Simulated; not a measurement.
**C₂H₄BFO: trial inputs and their diagnosis**

Aim: try 3 inputs for C₂H₄BFO as typed, read how each ends, and find what has to change.

Method: the settings change from run to run; program: unnamed code, Gaussian basis.

## (1) The molecule

The structure was relaxed beforehand with PBE0-D4 in a triple-zeta def2 set.

SMILES `OC1(F)BC1`, 9 atoms, charge 0, spin multiplicity 1.

Atoms are counted from 1 here; the program's logs count them from 0.

Bond lengths: O1–C2 1.363 Å, O1–H6 0.966 Å, C2–F3 1.377 Å, C2–B4 1.539 Å, C2–C5 1.514 Å, B4–C5 1.542 Å, B4–H7 1.183 Å, C5–H8 1.090 Å, C5–H9 1.087 Å. Angles: C2–O1–H6 108.8°, O1–C2–F3 112.6°, O1–C2–B4 120.7°, O1–C2–C5 119.4°, F3–C2–B4 119.2°, F3–C2–C5 114.8°, B4–C2–C5 60.7°, C2–B4–C5 58.9°, C2–B4–H7 152.2°, C5–B4–H7 148.6°, C2–C5–B4 60.5°, C2–C5–H8 117.6°, C2–C5–H9 117.4°, B4–C5–H8 116.5°, B4–C5–H9 121.4°, H8–C5–H9 113.6°.

## (2) Try 1

in.yaml reads:

```yaml
crystal:
  periodic: [false, false, false]
  atoms:
    - {symbol: O, position_ang: [-0.954759, 0.023787, 1.388426]}
    - {symbol: C, position_ang: [0.088842, 0.271550, 0.546803]}
    - {symbol: F, position_ang: [0.734505, 1.452087, 0.838272]}
    - {symbol: B, position_ang: [0.886900, -0.887084, -0.076278]}
    - {symbol: C, position_ang: [-0.060948, -0.022326, -0.931080]}
    - {symbol: H, position_ang: [-1.693713, 0.595505, 1.144666]}
    - {symbol: H, position_ang: [1.700654, -1.743781, -0.024027]}
    - {symbol: H, position_ang: [0.408708, 0.666082, -1.633012]}
    - {symbol: H, position_ang: [-1.021590, -0.402121, -1.270869]}
basis:
  gaussian: {orbitals: 6-31G, final_grid: {core_spheres: 8, valence_spheres: 7, degree: 23}}
magnetization: {spin_polarized: true, initial_magnetization: 3}
hamiltonian: {xc: {name: PBE-QIDH}, pseudopotentials: {relativity: none}}
```

Run with:

```console
$ dft run in.yaml --threads 2 --pin off --events-out ev --progress --plain --max-ram 4352MiB
```

Log:

```text
Error: a molecule whose nuclei and cores have a total charge of 38 cannot have a net charge of 0 together with 3 unpaired electrons
```

It took 0.05 s on 2 threads of AMD EPYC 7R32, shared host.

Diagnosis: Refused before any calculation. The number of unpaired electrons doesn't fit the electron count. To mend it, make charge and initial_magnetization agree: an even electron count takes an even number of unpaired electrons.

## (3) Try 2

in.yaml reads:

```yaml
crystal:
  periodic: [false, false, false]
  atoms:
    - {symbol: O, position_ang: [-0.954759, 0.023787, 1.388426]}
    - {symbol: C, position_ang: [0.088842, 0.271550, 0.546803]}
    - {symbol: F, position_ang: [0.734505, 1.452087, 0.838272]}
    - {symbol: B, position_ang: [0.886900, -0.887084, -0.076278]}
    - {symbol: C, position_ang: [-0.060948, -0.022326, -0.931080]}
    - {symbol: H, position_ang: [-1.693713, 0.595505, 1.144666]}
    - {symbol: H, position_ang: [1.700654, -1.743781, -0.024027]}
    - {symbol: H, position_ang: [0.408708, 0.666082, -1.633012]}
    - {symbol: H, position_ang: [-1.021590, -0.402121, -1.270869]}
basis:
  gaussian: {orbitals: STO-3G}
hamiltonian: {xc: {name: HF}}
correlation: {method: mp2, frozen_orbitals: {O: 0}}
```

The command is unchanged.

Log:

```text
Functional definition: HF
  name "HF"
  cite "Fock, Z. Phys. 61, 126 (1930) doi:10.1007/BF01340294"
  parent pbe
  exchange = exact_x
  correlation = 0
Error: "frozen_orbitals" has no count for C
```

Run time: 0.05 s. Hardware: 2 threads of AMD EPYC 7R32, shared host.

Diagnosis: Refused before any calculation. Frozen orbitals are typed for one element alone, and the program wants a count for each. To mend it, leave frozen_orbitals out, or give every element a count that its core really has.

## (4) Try 3

in.yaml reads:

```yaml
crystal:
  periodic: [false, false, false]
  atoms:
    - {symbol: O, position_ang: [-0.954759, 0.023787, 1.388426]}
    - {symbol: C, position_ang: [0.088842, 0.271550, 0.546803]}
    - {symbol: F, position_ang: [0.734505, 1.452087, 0.838272]}
    - {symbol: B, position_ang: [0.886900, -0.887084, -0.076278]}
    - {symbol: C, position_ang: [-0.060948, -0.022326, -0.931080]}
    - {symbol: H, position_ang: [-1.693713, 0.595505, 1.144666]}
    - {symbol: H, position_ang: [1.700654, -1.743781, -0.024027]}
    - {symbol: H, position_ang: [0.408708, 0.666082, -1.633012]}
    - {symbol: H, position_ang: [-1.021590, -0.402121, -1.270869]}
basis:
  gaussian: {orbitals: cc-pVTZ}
total_charge: -2
hamiltonian: {xc: {name: PBE0-DH}}
output: {forces: true}
```

The command is unchanged.

Log:

```text
Functional definition: PBE0-DH
  name "PBE0-DH"
  cite "Brémond & Adamo, J. Chem. Phys. 135, 024106 (2011) doi:10.1063/1.3604569"
  cite "Perdew, Burke & Ernzerhof, Phys. Rev. Lett. 77, 3865 (1996) doi:10.1103/PhysRevLett.77.3865"
  parameter a = 1/2
  parameter c = 1/8
  exchange = (1 - a)*pbe_x + a*exact_x
  correlation = (1 - c)*pbe_c + c*(mp2_os + mp2_ss)
1212 factors; integrals over basis functions are off by at most 1.8e-3 eV
mean field evaluation 1: about -7549.9650 eV, gradient 6.6e1 eV
mean field evaluation 2: about -7550.1467 eV, gradient 6.6e1 eV
mean field evaluation 4: about -7558.8841 eV, gradient 2.4e1 eV
mean field evaluation 8: about -7560.5677 eV, gradient 7.4e-1 eV
mean field evaluation 16: about -7560.5784 eV, gradient 4.0e-3 eV
a density is far from that of the atoms, so the factors are made again for it
1257 factors; integrals over basis functions are off by at most 1.6e-3 eV
mean field evaluation 32: about -7560.5783 eV, gradient 3.9e-3 eV
mean field evaluation 64: about -7560.5783 eV, gradient 6.5e-6 eV
mean field -7560.57826151 eV, -277.8461263664 hartree, gradient 1.6e-6 eV, S^2 0.000000; 1 other end points of the search recorded, 0 dependent functions left out; unrestricted orbitals would lower it
5 core orbitals not correlated: weight in the atoms' cores, before any rotation towards them, 1.000 or more for the frozen orbitals, at most 0.000 for the correlated occupied ones
reference -7560.57827989 eV, -277.8461270421 hartree; 15, 15 occupied and 186, 186 virtual orbitals, 1257 factors
second order -32.83865274 eV of doubles, -0.00000000 eV of singles
the calculation of the forces begins
Total energy: -7564.68311149 eV, -277.9969768208 hartree
Atom 0 at    -0.954759     0.023787     1.388426 Å, force    -0.447514     0.226119     0.998246 eV/Å
Atom 1 at     0.088842     0.271550     0.546803 Å, force     2.398003    -3.585230    -2.006382 eV/Å
Atom 2 at     0.734505     1.452087     0.838272 Å, force    -0.245183     2.387113     0.884153 eV/Å
Atom 3 at     0.886900    -0.887084    -0.076278 Å, force     0.247698    -0.843697     1.335432 eV/Å
Atom 4 at    -0.060948    -0.022326    -0.931080 Å, force    -0.776526     0.116993    -0.173630 eV/Å
Atom 5 at    -1.693713     0.595505     1.144666 Å, force    -1.038812     0.868693    -0.001211 eV/Å
Atom 6 at     1.700654    -1.743781    -0.024027 Å, force     0.522768    -0.294971    -0.064545 eV/Å
Atom 7 at     0.408708     0.666082    -1.633012 Å, force    -0.177486     0.899523    -0.494974 eV/Å
Atom 8 at    -1.021590    -0.402121    -1.270869 Å, force    -0.482947     0.225458    -0.477089 eV/Å
Dipole moment:    -0.616705     1.333992     0.301644 e Å
```

It took 24 s on 2 threads of AMD EPYC 7R32, shared host; peak memory 0.66 GiB.

**Diagnosis.** The run converged, but a converged run isn't a right one. The charge is far from anything that the molecule holds. It asks for charge -2; the species has 0. Its energy belongs to another ion. To mend it, type the charge that the molecule really has.

## (5) How the tries ended

| try | level | ended | cause | time |
| --- | --- | --- | --- | --- |
| 1 | PBE-QIDH/6-31G | refused | the number of unpaired electrons doesn't fit the electron count | 0.05 s |
| 2 | MP2/STO-3G | refused | frozen orbitals are typed for one element alone, and the program wants a count for each | 0.05 s |
| 3 | PBE0-DH/cc-pVTZ | converged | the charge is far from anything that the molecule holds | 24 s |

2 refused, 1 converged. A refusal costs next to no computing time. The dangerous case is the input that converges on a wrong geometry, charge, spin, basis or grid: often only a look at the input shows it.
